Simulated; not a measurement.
# YBi2Br: one candidate of a structure search, part 3 of 3

Aim: relax a trial structure of YBi2Br and see where it ends.

DFT PBE, scalar-relativistic, plane waves, PAW.

## Step 4: Coarse relaxation, continued

The end of the coarse run is made exact in the group found at a tolerance of 0.06 Å and reduced to its primitive cell.

Input file input.yaml:

```yaml
crystal:
  lattice:
    - [4.1793869542, 0.0, 0.0]
    - [0.0, 4.1793869542, 0.0]
    - [0.0, 0.0, 7.1494695389]
  atoms:
    - { symbol: "Y", position: [0.0, 0.0, 0.5] }
    - { symbol: Bi, position: [0.5, 0.5, 0.2865030509] }
    - { symbol: Bi, position: [0.5, 0.5, 0.7134969491] }
    - { symbol: Br, position: [0.0, 0.0, 0.0] }
basis:
  ecutwfc: 420
kpoints:
  mp_grid: { grid: [4, 4, 4] }
hamiltonian:
  xc: pbe
scf:
  occupations: { method: gaussian, width: 0.1 }
  lower_state_search: "off"
output:
  forces: true
  stress: true
  eigenvalues: true
relax:
  adjacent_minimum: "off"
  f_tol: 0.04
  max_steps: 70
  cell: { stress_tol: 0.4 }
```

On the command line:

```sh
$ dft run input.yaml --threads 1 --pin off --max-ram 2560MiB --backend cpu --events-out ev --progress --plain --runs-dir out
```

The program printed, shortened:

```text
[...]
relax step   4: F+E_penalty+E_count = -31427.16810493 eV  Δ(F+E_penalty+E_count) = +1.544e-4 eV  max|allowed force component| = 2.515e-2 eV/Å  Δτ_max = 0.0000 Å  P = +0.116 GPa  Ω = 123.795 Å³  stress off target by 1.71e-1 GPa  SCF on the basis re-selected at this cell (its energy is not [...]
SCF converged after 4 iterations
Free energy (F): -31427.168105 eV
[...]
E sigma→0 (E₀):  -31427.164088 eV
[...]
  cell:  # Å, volume = 123.7955 Å³
    - [4.191059953054601, -4.025873104810643e-35, 0.0]
    - [-4.025873104810643e-35, 4.191059953054601, 0.0]
    - [0.0, 0.0, 7.04785515027013]
  atoms:
    - { symbol: Y, position: [1.260044774363776e-36, -9.45033580772832e-37, 0.5] }
    - { symbol: Bi, position: [0.5, 0.5, 0.2854572380905564] }
    - { symbol: Bi, position: [0.5, 0.5, 0.7145427619094438] }
    - { symbol: Br, position: [-7.380262249844974e-36, 1.3950495716170378e-36, 0.0] }
```

Run time: 17 s. Hardware: 1 thread of Arm Neoverse V1, shared host; peak memory 0.42 GiB.

## Step 5: Relaxation on the finer mesh

The end of the coarse run is made exact in the group found at a tolerance of 0.06 Å and reduced to its primitive cell.

Input file input.yaml:

```yaml
crystal:
  lattice:
    - [4.1910599531, 0.0, 0.0]
    - [0.0, 4.1910599531, 0.0]
    - [0.0, 0.0, 7.0478551503]
  atoms:
    - { symbol: "Y", position: [0.0, 0.0, 0.5] }
    - { symbol: Bi, position: [0.5, 0.5, 0.2854572381] }
    - { symbol: Bi, position: [0.5, 0.5, 0.7145427619] }
    - { symbol: Br, position: [0.0, 0.0, 0.0] }
basis:
  ecutwfc: 420
kpoints:
  mp_grid: { grid: [12, 12, 8] }
hamiltonian:
  xc: pbe
scf:
  occupations: { method: gaussian, width: 0.1 }
output:
  forces: true
  stress: true
  eigenvalues: true
  write_density: true
  write_potential: true
  elf: true
  volumetric_format: npy
relax:
  adjacent_minimum: "off"
  f_tol: 0.01
  max_steps: 80
  cell: { stress_tol: 0.05 }
```

On the command line:

```sh
$ dft run input.yaml --threads 1 --pin off --max-ram 2560MiB --backend cpu --events-out ev --progress --plain --runs-dir out
```

The program printed:

```text
Warning: RAYON_NUM_THREADS=1 ignored (pool sized by the plan → 1); use --threads N
[... 10 set-up lines as earlier in the session ...]
Crystal: 4 atoms, lattice volume = 123.795 Å³
Basis set: ecut = 420 eV, 2419 PW (Γ), exchange–correlation on 60×60×96 points (8 copies of the dense FFT grid, shifted against one another)
Bands: 29, of which v1, the nominal top of the filled ones, is band 24 counted from 1 (23 counted from 0)
[... 1 set-up line as earlier in the session ...]
Space group: P4/mmm (ITA 123), of the structure as read, at distance tolerance 5.0e-5 Å
k-points: 140 of 1152
[... 10 set-up lines as earlier in the session ...]
SCF iter   1: F=—  HF=-31427.184339 eV  |F-HF|=—  |Δ(HF+E_count)|=         —  Δρ=2.73e-3  dr2=1.21e-2  ethr=1.77e-3  ⟨swp⟩=6.0  Hψ=17052  notcnv=0
preconditioner: auto → Kerker (q_TF=auto, 2.330 Å⁻¹)  [metal: Δε(μ)=0.003 eV  Ē_g=7.297 eV  σ=0.100 eV  W_gap=0.02  n_scr=36 (ndim 8)  ℏωp=14.9 eV  f_vac=0.000  D(μ)=2.31/eV (n_scr^D=16)]
SCF iter   2: F=—  HF=-31427.183710 eV  |F-HF|=—  |Δ(HF+E_count)|=   6.29e-4  Δρ=1.64e-3  dr2=5.08e-3  ethr=2.52e-5  ⟨swp⟩=2.1  Hψ=6579  notcnv=0
SCF iter   3: F=—  HF=-31427.182530 eV  |F-HF|=—  |Δ(HF+E_count)|=   1.18e-3  Δρ=2.91e-4  dr2=3.15e-4  ethr=1.06e-5  ⟨swp⟩=2.0  Hψ=5374  notcnv=0
SCF iter   4: F=—  HF=-31427.182492 eV  |F-HF|=—  |Δ(HF+E_count)|=   3.77e-5  Δρ=1.31e-4  dr2=5.66e-5  ethr=6.55e-7  ⟨swp⟩=2.7  Hψ=6675  notcnv=0
SCF iter   5: F=—  HF=-31427.182466 eV  |F-HF|=—  |Δ(HF+E_count)|=   2.65e-5  Δρ=4.61e-5  dr2=8.68e-6  ethr=1.18e-7  ⟨swp⟩=2.2  Hψ=5773  notcnv=0
SCF iter   6: F=—  HF=-31427.182467 eV  |F-HF|=—  |Δ(HF+E_count)|=   7.19e-7  Δρ=1.55e-5  dr2=1.12e-6  ethr=1.81e-8  ⟨swp⟩=2.1  Hψ=5329  notcnv=0
SCF iter   7: F=—  HF=-31427.182466 eV  |F-HF|=—  |Δ(HF+E_count)|=   1.22e-7  Δρ=5.42e-6  dr2=1.07e-7  ethr=2.34e-9  ⟨swp⟩=2.1  Hψ=5499  notcnv=0
SCF iter   8: F=-31427.182466 eV  HF=-31427.182466 eV  |F-HF|=1.91e-9  |Δ(HF+E_count)|=   1.79e-8  Δρ=1.79e-6  dr2=7.74e-9  ethr=2.08e-10  ⟨swp⟩=12.1  Hψ=30047  notcnv=0
SCF 1 converged in 8 iterations: F = -31427.182466 eV  dr2 = 7.74e-9
relax step   1: F+E_penalty+E_count = -31427.18246636 eV  Δ(F+E_penalty+E_count) = +0.000e0 eV  max|allowed force component| = 1.163e-1 eV/Å  Δτ_max = 0.0000 Å  P = +0.127 GPa  Ω = 123.795 Å³  (8 SCF iters, dr2 threshold 1.00e-7 eV, accepted)
Crystal: 4 atoms, lattice volume = 124.559 Å³
Basis set: ecut = 420 eV, 2427 PW (Γ), exchange–correlation on 60×60×96 points (8 copies of the dense FFT grid, shifted against one another)
[... 2 set-up lines as earlier in the session ...]
iter 1 solved again at ethr=1.80e-5 eV; its pass at ethr=3.10e-3 eV (dr2=8.66e-3 eV) is discarded
SCF iter   1: F=—  HF=-31427.188785 eV  |F-HF|=—  |Δ(HF+E_count)|=         —  Δρ=1.15e-3  dr2=8.87e-3  ethr=1.80e-5  ⟨swp⟩=1.3  Hψ=21639  notcnv=0
preconditioner: auto → Kerker (q_TF=auto, 2.327 Å⁻¹)  [metal: Δε(μ)=0.007 eV  Ē_g=7.311 eV  σ=0.100 eV  W_gap=0.04  n_scr=28 (ndim 8)  ℏωp=14.9 eV  f_vac=0.000  D(μ)=2.37/eV (n_scr^D=16)]
SCF iter   2: F=—  HF=-31427.187692 eV  |F-HF|=—  |Δ(HF+E_count)|=   1.09e-3  Δρ=6.77e-4  dr2=3.60e-3  ethr=1.80e-5  ⟨swp⟩=1.4  Hψ=4128  notcnv=0
SCF iter   3: F=—  HF=-31427.186933 eV  |F-HF|=—  |Δ(HF+E_count)|=   7.59e-4  Δρ=1.98e-4  dr2=3.06e-4  ethr=7.51e-6  ⟨swp⟩=2.0  Hψ=4795  notcnv=0
SCF iter   4: F=—  HF=-31427.186820 eV  |F-HF|=—  |Δ(HF+E_count)|=   1.13e-4  Δρ=9.09e-5  dr2=2.71e-5  ethr=6.38e-7  ⟨swp⟩=2.0  Hψ=5087  notcnv=0
SCF iter   5: F=—  HF=-31427.186819 eV  |F-HF|=—  |Δ(HF+E_count)|=   1.19e-6  Δρ=2.51e-5  dr2=1.56e-6  ethr=5.65e-8  ⟨swp⟩=2.0  Hψ=5462  notcnv=0
SCF iter   6: F=-31427.186820 eV  HF=-31427.186820 eV  |F-HF|=1.02e-7  |Δ(HF+E_count)|=   7.96e-7  Δρ=8.91e-6  dr2=1.60e-7  ethr=8.33e-10  ⟨swp⟩=12.3  Hψ=34881  notcnv=0
SCF 2 converged in 6 iterations: F = -31427.186820 eV  dr2 = 1.60e-7
  Residual-converged pass: ⟨swp⟩=1.1  Hψ=4629  notcnv=0  max |occ|·‖R‖ = 7.1e-9 eV (tolerance 1.0e-8 eV)  dr2=1.60e-7  dr2_onsite=4.56e-9  max |Δocc| = 4.7e-10
relax step   2: F+E_penalty+E_count = -31427.18681996 eV  Δ(F+E_penalty+E_count) = -4.354e-3 eV  max|allowed force component| = 1.553e-1 eV/Å  Δτ_max = 0.0169 Å  P = +0.227 GPa  Ω = 124.559 Å³  energy of the carried Pulay correction = -9.639e-5 eV  (6 SCF iters, dr2 threshold 4.00e-7 eV, accepted)
Crystal: 4 atoms, lattice volume = 125.261 Å³
Basis set: ecut = 420 eV, 2463 PW (Γ), exchange–correlation on 60×60×96 points (8 copies of the dense FFT grid, shifted against one another)
iter 1 solved again at ethr=6.97e-6 eV; its pass at ethr=3.10e-3 eV (dr2=3.35e-3 eV) is discarded
SCF iter   1: F=—  HF=-31427.191766 eV  |F-HF|=—  |Δ(HF+E_count)|=         —  Δρ=8.45e-4  dr2=3.24e-3  ethr=6.97e-6  ⟨swp⟩=2.1  Hψ=24710  notcnv=0
preconditioner: auto → Kerker (q_TF=auto, 2.325 Å⁻¹)  [metal: Δε(μ)=0.004 eV  Ē_g=7.285 eV  σ=0.100 eV  W_gap=0.02  n_scr=28 (ndim 8)  ℏωp=14.8 eV  f_vac=0.000  D(μ)=2.41/eV (n_scr^D=16)]
SCF iter   2: F=—  HF=-31427.191368 eV  |F-HF|=—  |Δ(HF+E_count)|=   3.98e-4  Δρ=4.85e-4  dr2=1.26e-3  ethr=6.75e-6  ⟨swp⟩=1.6  Hψ=4171  notcnv=0
SCF iter   3: F=—  HF=-31427.191115 eV  |F-HF|=—  |Δ(HF+E_count)|=   2.53e-4  Δρ=1.05e-4  dr2=7.80e-5  ethr=2.63e-6  ⟨swp⟩=2.0  Hψ=4812  notcnv=0
SCF iter   4: F=—  HF=-31427.191052 eV  |F-HF|=—  |Δ(HF+E_count)|=   6.29e-5  Δρ=4.46e-5  dr2=7.54e-6  ethr=1.63e-7  ⟨swp⟩=2.0  Hψ=5068  notcnv=0
SCF iter   5: F=—  HF=-31427.191051 eV  |F-HF|=—  |Δ(HF+E_count)|=   9.51e-7  Δρ=1.44e-5  dr2=7.30e-7  ethr=1.57e-8  ⟨swp⟩=2.0  Hψ=5219  notcnv=0
SCF iter   6: F=-31427.191051 eV  HF=-31427.191051 eV  |F-HF|=2.35e-8  |Δ(HF+E_count)|=   1.01e-7  Δρ=5.36e-6  dr2=6.96e-8  ethr=8.33e-10  ⟨swp⟩=11.8  Hψ=32282  notcnv=0
SCF 3 converged in 6 iterations: F = -31427.191051 eV  dr2 = 6.96e-8
relax step   3: F+E_penalty+E_count = -31427.19105121 eV  Δ(F+E_penalty+E_count) = -4.231e-3 eV  max|allowed force component| = 1.365e-2 eV/Å  Δτ_max = 0.0167 Å  P = -0.221 GPa  Ω = 125.261 Å³  energy of the carried Pulay correction = -1.844e-4 eV  (6 SCF iters, dr2 threshold 4.00e-7 eV, accepted)
Crystal: 4 atoms, lattice volume = 124.604 Å³
Basis set: ecut = 420 eV, 2439 PW (Γ), exchange–correlation on 60×60×96 points (8 copies of the dense FFT grid, shifted against one another)
iter 1 solved again at ethr=2.34e-6 eV; its pass at ethr=3.10e-3 eV (dr2=1.12e-3 eV) is discarded
SCF iter   1: F=—  HF=-31427.193316 eV  |F-HF|=—  |Δ(HF+E_count)|=         —  Δρ=6.26e-4  dr2=1.10e-3  ethr=2.34e-6  ⟨swp⟩=2.6  Hψ=25063  notcnv=0
preconditioner: auto → Kerker (q_TF=auto, 2.327 Å⁻¹)  [metal: Δε(μ)=0.022 eV  Ē_g=7.288 eV  σ=0.100 eV  W_gap=0.12  n_scr=28 (ndim 8)  ℏωp=14.9 eV  f_vac=0.000  D(μ)=2.40/eV (n_scr^D=16)]
SCF iter   2: F=—  HF=-31427.193157 eV  |F-HF|=—  |Δ(HF+E_count)|=   1.59e-4  Δρ=3.63e-4  dr2=4.06e-4  ethr=2.30e-6  ⟨swp⟩=1.2  Hψ=4102  notcnv=0
SCF iter   3: F=—  HF=-31427.193076 eV  |F-HF|=—  |Δ(HF+E_count)|=   8.16e-5  Δρ=9.89e-5  dr2=3.76e-5  ethr=8.46e-7  ⟨swp⟩=2.0  Hψ=4815  notcnv=0
SCF iter   4: F=—  HF=-31427.193031 eV  |F-HF|=—  |Δ(HF+E_count)|=   4.47e-5  Δρ=3.18e-5  dr2=3.26e-6  ethr=7.82e-8  ⟨swp⟩=2.0  Hψ=5017  notcnv=0
SCF iter   5: F=-31427.193031 eV  HF=-31427.193031 eV  |F-HF|=1.08e-7  |Δ(HF+E_count)|=   4.98e-7  Δρ=8.83e-6  dr2=3.02e-7  ethr=7.49e-10  ⟨swp⟩=10.1  Hψ=33335  notcnv=0
SCF 4 converged in 5 iterations: F = -31427.193031 eV  dr2 = 3.02e-7
relax step   4: F+E_penalty+E_count = -31427.19303136 eV  Δ(F+E_penalty+E_count) = -1.980e-3 eV  max|allowed force component| = 1.982e-3 eV/Å  Δτ_max = 0.0123 Å  P = -0.113 GPa  Ω = 124.604 Å³  energy of the carried Pulay correction = -1.020e-4 eV  (5 SCF iters, dr2 threshold 3.59e-7 eV, accepted)
Crystal: 4 atoms, lattice volume = 124.118 Å³
Basis set: ecut = 420 eV, 2399 PW (Γ), exchange–correlation on 60×60×96 points (8 copies of the dense FFT grid, shifted against one another)
iter 1 solved again at ethr=1.37e-6 eV; its pass at ethr=3.10e-3 eV (dr2=6.59e-4 eV) is discarded
SCF iter   1: F=—  HF=-31427.193531 eV  |F-HF|=—  |Δ(HF+E_count)|=         —  Δρ=3.66e-4  dr2=5.79e-4  ethr=1.37e-6  ⟨swp⟩=3.1  Hψ=22573  notcnv=0
preconditioner: auto → Kerker (q_TF=auto, 2.329 Å⁻¹)  [metal: Δε(μ)=0.016 eV  Ē_g=7.311 eV  σ=0.100 eV  W_gap=0.09  n_scr=28 (ndim 8)  ℏωp=14.9 eV  f_vac=0.000  D(μ)=2.39/eV (n_scr^D=16)]
SCF iter   2: F=—  HF=-31427.193449 eV  |F-HF|=—  |Δ(HF+E_count)|=   8.24e-5  Δρ=2.03e-4  dr2=2.02e-4  ethr=1.21e-6  ⟨swp⟩=1.4  Hψ=4179  notcnv=0
SCF iter   3: F=—  HF=-31427.193408 eV  |F-HF|=—  |Δ(HF+E_count)|=   4.07e-5  Δρ=6.48e-5  dr2=2.81e-5  ethr=4.22e-7  ⟨swp⟩=1.9  Hψ=4702  notcnv=0
SCF iter   4: F=—  HF=-31427.193363 eV  |F-HF|=—  |Δ(HF+E_count)|=   4.51e-5  Δρ=2.83e-5  dr2=1.91e-6  ethr=5.85e-8  ⟨swp⟩=2.0  Hψ=5091  notcnv=0
SCF iter   5: F=—  HF=-31427.193363 eV  |F-HF|=—  |Δ(HF+E_count)|=   9.68e-9  Δρ=8.01e-6  dr2=1.39e-7  ethr=3.98e-9  ⟨swp⟩=2.0  Hψ=5469  notcnv=0
SCF iter   6: F=-31427.193363 eV  HF=-31427.193363 eV  |F-HF|=8.75e-9  |Δ(HF+E_count)|=   1.88e-8  Δρ=2.84e-6  dr2=2.44e-8  ethr=1.50e-10  ⟨swp⟩=10.3  Hψ=30045  notcnv=0
SCF 5 converged in 6 iterations: F = -31427.193363 eV  dr2 = 2.44e-8
relax step   5: F+E_penalty+E_count = -31427.19336300 eV  Δ(F+E_penalty+E_count) = -3.316e-4 eV  max|allowed force component| = 2.065e-4 eV/Å  Δτ_max = 0.0060 Å  P = +0.004 GPa  Ω = 124.118 Å³  energy of the carried Pulay correction = -4.080e-5 eV  (6 SCF iters, dr2 threshold 7.19e-8 eV, accepted)
[... 1 set-up line as earlier in the session ...]
iter 1 solved again at ethr=4.26e-8 eV; its pass at ethr=3.10e-3 eV (dr2=2.04e-5 eV) is discarded
SCF iter   1: F=—  HF=-31427.193170 eV  |F-HF|=—  |Δ(HF+E_count)|=         —  Δρ=1.28e-4  dr2=5.85e-7  ethr=4.26e-8  ⟨swp⟩=4.9  Hψ=30725  notcnv=0
preconditioner: auto → Kerker (q_TF=auto, 2.329 Å⁻¹)  [metal: Δε(μ)=0.018 eV  Ē_g=7.320 eV  σ=0.100 eV  W_gap=0.10  n_scr=28 (ndim 8)  ℏωp=14.9 eV  f_vac=0.000  D(μ)=2.39/eV (n_scr^D=16)]
SCF iter   2: F=—  HF=-31427.193291 eV  |F-HF|=—  |Δ(HF+E_count)|=   1.21e-4  Δρ=6.50e-5  dr2=1.59e-7  ethr=1.22e-9  ⟨swp⟩=2.0  Hψ=7128  notcnv=0
SCF iter   3: F=—  HF=-31427.193349 eV  |F-HF|=—  |Δ(HF+E_count)|=   5.86e-5  Δρ=1.19e-6  dr2=4.13e-9  ethr=3.32e-10  ⟨swp⟩=2.0  Hψ=5245  notcnv=0
SCF iter   4: F=—  HF=-31427.193349 eV  |F-HF|=—  |Δ(HF+E_count)|=   1.82e-9  Δρ=6.08e-7  dr2=1.51e-9  ethr=8.60e-12  ⟨swp⟩=2.2  Hψ=5470  notcnv=0
SCF iter   5: F=—  HF=-31427.193349 eV  |F-HF|=—  |Δ(HF+E_count)|=   1.06e-9  Δρ=1.94e-7  dr2=9.06e-11  ethr=3.16e-12  ⟨swp⟩=2.0  Hψ=5262  notcnv=0
SCF iter   6: F=-31427.193349 eV  HF=-31427.193349 eV  |F-HF|=3.64e-12  |Δ(HF+E_count)|=  2.55e-11  Δρ=6.97e-8  dr2=1.08e-11  ethr=1.00e-12  ⟨swp⟩=8.2  Hψ=22567  notcnv=0
SCF 6 converged in 6 iterations: F = -31427.193349 eV  dr2 = 1.08e-11
relax step   6: F+E_penalty+E_count = -31427.19334920 eV  Δ(F+E_penalty+E_count) = +1.380e-5 eV  max|allowed force component| = 2.932e-4 eV/Å  Δτ_max = 0.0000 Å  P = +0.003 GPa  Ω = 124.118 Å³  stress off target by 1.36e-2 GPa  SCF on the basis re-selected at this cell (its energy is not comparable with the rows above)  (6 SCF iters)
basis re-selected at this cell: Δ(F+E_penalty+E_count) = +1.380e-5 eV, ΔP = -0.001 GPa vs the last step (what re-selecting the basis moved, of the pressure what is left beyond the Pulay correction that the steps carried, after the strain that the cell walked since its last selection, with what the two solves' SCF thresholds leave and, on support functions, any second-order correction that the steps lacked; it is no measure of the basis error at this ecutwfc). This SCF's stress stands 1.36e-2 GPa from its target on what of the cell is left free (relax.cell.stress_tol is 5.00e-2 GPa) and its largest allowed force component is 2.93e-4 eV/Å (relax.f_tol is 1.00e-2 eV/Å): within both
SCF converged after 6 iterations
Free energy (F): -31427.193349 eV
Harris-Foulkes:  -31427.193349 eV  (|F-HF|=3.64e-12)
Internal energy: -31427.181408 eV  (E = F + TS)
E sigma→0 (E₀):  -31427.187379 eV
Entropy (-TS):   -0.011941 eV (-2.985 meV/atom)
Fermi energy:    8.986536 eV
--- Per-component energies (eV) ---
  E_band       = -338.281613
  E_kinetic    = 1042.131029
  E_local      = -4018.736509  (includes V_loc(G=0)·N_el)
  E_nonlocal   = 1238.425880
  E_hartree    = 1313.575551
  E_xc         = -739.687645
  E_vxc        = -590.366856  (∫ρ·V_xc dr)
  E_paw        = -26398.467757  (= ΣΔE_a)
  E_vpaw       = -636.885316  (= ΣTr[D̂ρ^β])
  E_aug_tail   = -0.000874  (compensation charges beyond the density's cutoff)
  E_ewald      = -3864.421084
  E_smearing   = -0.011941  (= −TS)
  E_closure    = 0.000000  (closes the sum)
  Σ components = -31427.193349   (vs F -31427.193349, Δ=0.00e0)
--- Forces (eV/Å), atoms counted from 1 ---
  atom   1  Y     -0.00000000    -0.00000000     0.00000000
  atom   2  Bi    -0.00000000     0.00000000    -0.00029321
  atom   3  Bi     0.00000000     0.00000000     0.00029321
  atom   4  Br     0.00000000     0.00000000    -0.00000000
  max |Σ_I F_I| component: 4.61e-29 eV/Å
--- Stress (GPa, compression-positive) ---
       -0.002382       0.000000       0.000000
        0.000000      -0.002382       0.000000
        0.000000       0.000000       0.013576
  P = ⅓ Tr σ = 0.0029 GPa (0.029 kbar)
--- Band table (eV; the first three rows and the last of 140) ---
  k-point 0: bands = ["-34.0777", "-14.1429", "-14.0143", "-14.0143", "-13.4468", "-13.2656", "-13.2656", "-13.2394", "-13.2323", "-13.2238", "-13.2162", "-13.1668", "-13.1668", "-13.0811", "-5.8015", "-2.3748", "-0.5062", "5.9688", "6.0941", "6.3354", "6.3354", "9.1278", "9.1680", "9.1680", "9.4621", "9.4621", "10.7666", "11.3532", "12.1231"]
  k-point 1: bands = ["-34.0777", "-14.1431", "-14.0142", "-14.0142", "-13.4435", "-13.2648", "-13.2648", "-13.2393", "-13.2322", "-13.2239", "-13.2163", "-13.1678", "-13.1678", "-13.0844", "-5.7956", "-2.3872", "-0.5113", "5.6859", "6.3348", "6.3348", "6.4585", "9.1002", "9.1002", "9.1310", "9.5499", "9.5499", "10.9458", "11.3534", "11.9633"]
  k-point 2: bands = ["-34.0777", "-14.1435", "-14.0142", "-14.0142", "-13.4354", "-13.2625", "-13.2625", "-13.2391", "-13.2320", "-13.2241", "-13.2166", "-13.1701", "-13.1701", "-13.0927", "-5.7814", "-2.4175", "-0.5223", "5.4122", "6.3334", "6.3334", "6.9887", "9.0011", "9.0011", "9.1387", "9.6978", "9.6978", "11.1594", "11.3540", "11.6634"]
  k-point 139: bands = ["-34.0734", "-14.1503", "-14.0782", "-14.0782", "-13.4145", "-13.2491", "-13.2491", "-13.2481", "-13.2013", "-13.2009", "-13.1893", "-13.1776", "-13.1776", "-13.1041", "-5.5242", "-1.7648", "-0.1719", "4.9823", "4.9823", "5.4554", "6.5250", "6.5250", "8.0050", "8.5176", "8.5176", "10.6582", "12.2977", "12.6749", "12.7400"]
--- Relaxed structure (5 steps of the walk, 5 accepted, 1 SCFs on fresh bases) ---
  F+E_penalty+E_count = -31427.19334920 eV   max|allowed force component| = 2.932e-4 eV/Å   (the final SCF, on the basis selected at the relaxed cell)
  cell:  # Å, volume = 124.1182 Å³
    - [4.259208743665373, -1.2146674218711228e-34, 0.0]
    - [-1.2146674218711228e-34, 4.259208743665373, 0.0]
    - [0.0, 0.0, 6.841916359149192]
  atoms:
    - { symbol: Y, position: [-3.572150296012585e-35, -3.231090720011383e-36, 0.5] }
    - { symbol: Bi, position: [0.49999999999999994, 0.49999999999999994, 0.28289532522914884] }
    - { symbol: Bi, position: [0.49999999999999994, 0.49999999999999994, 0.7171046747708513] }
    - { symbol: Br, position: [-5.079992632017897e-35, 8.257231840029091e-36, -1.2306747506743002e-19] }
```

Run time: 3.2 min. Hardware: 1 thread of Arm Neoverse V1, shared host; peak memory 0.7 GiB.

The steps of the relaxation:

| step | E - E(step 1) (eV/cell) | largest force component (eV/Å) | pressure (GPa) | volume (Å³) |
| --- | --- | --- | --- | --- |
| 1 | 0.0000 | 0.1163 | 0.13 | 123.80 |
| 2 | -0.0044 | 0.1553 | 0.23 | 124.56 |
| 3 | -0.0086 | 0.0137 | -0.22 | 125.26 |
| 4 | -0.0106 | 0.0020 | -0.11 | 124.60 |
| 5 | -0.0109 | 0.0002 | 0.00 | 124.12 |
| 6 | -0.0109 | 0.0003 | 0.00 | 124.12 |

Step 1 is the start. Step 6 repeats the geometry before it on a plane-wave basis chosen anew for that cell, so its energy need not be comparable with the rows above.

|  | before | after | change |
| --- | --- | --- | --- |
| a (Å) | 4.191 | 4.259 | +1.6 % |
| b (Å) | 4.191 | 4.259 | +1.6 % |
| c (Å) | 7.048 | 6.842 | -2.9 % |
| volume (Å³/atom) | 30.95 | 31.03 | +0.3 % |
| shortest distance (Å) | 3.024 | 2.971 | -1.8 % |
| space group (0.01 Å) | P4/mmm | P4/mmm | same |

The run keeps the 16 symmetry operations of the start, so it could not have lowered the symmetry.

Density in a lattice plane of the grid's cell (edges 4.26 and 6.84 Å, at 0.000 of the third edge), which holds Y and Br.

Ten even steps from ' ' (0.03 e/Å³) to '@' (3.58 e/Å³):
```
..::--..              ..--::
::::::..              ..::::
....                      ..
                            
                            
                            
..                          
++==::                  ::==
@@@@++..              ..++@@
%%@@**::              ::**@@
@@@@++..              ..++@@
++==::                  ::==
..                          
                            
                            
                            
....                      ..
::::::..              ..::::
..::--..              ..--::
  ..--::              ::--..
```
Columns run along the first of these edges and rows up along the second, over one cell in 14 and 20 even steps from the bottom left corner. Atoms in the plane (fractional): Y at (1.00, 0.50), Br at (1.00, 1.00).

ELF in the same plane.

Ten even steps from '0' (0.01) to '9' (0.88):
```
03998400048993
89986200026899
99862000002689
76421000001246
11111111111111
00001222221000
54201223221024
99720123210279
79951012101599
47961012101697
79951012101599
99720123210279
54201223221024
00001222221000
11111111111111
76421000001246
99862000002689
89986200026899
03998400048993
00798510158970
```
Columns run along the first of these edges and rows up along the second, over one cell in 14 and 20 even steps from the bottom left corner. Atoms in the plane (fractional): Y at (1.00, 0.50), Br at (1.00, 1.00).

Both are smooth fields of the valence electrons: close to the nuclei they are not physical.

Maxima of ELF outside the ion cores: 0.89 in the shell around Br, 0.9 Å from Br; 0.51 beside Bi, off the lines to its neighbours, 1.3 Å from Bi; 0.45 between the atoms, 1.7 Å from Bi.

## Step 6: Summary of results

What follows sums up all 3 parts. Changes of volume or cell count from the first structure of part 1.

```
                              quantity                                                                      value
symmetry at the end (tolerance 0.05 Å)                                               space group P4/mmm (No. 123)
                     conventional cell  a = 4.259 Å, b = 4.259 Å, c = 6.842 Å, α = 90.00°, β = 90.00°, γ = 90.00°
                                volume                                                              31.03 Å³/atom
              energy over the elements                                                              -0.56 eV/atom
                       gap on the mesh                                                               none (metal)
```

In words: The space group P4/mmm (No. 123) is kept, and the volume per atom grows by 8.4 % from the first guess. A negative formation energy is needed for stability but isn't enough; other structures and compounds were not set against it here. No finished test with a distortion of lower symmetry is shown, so the end may be a saddle point. The runs treat Bi without spin-orbit coupling.
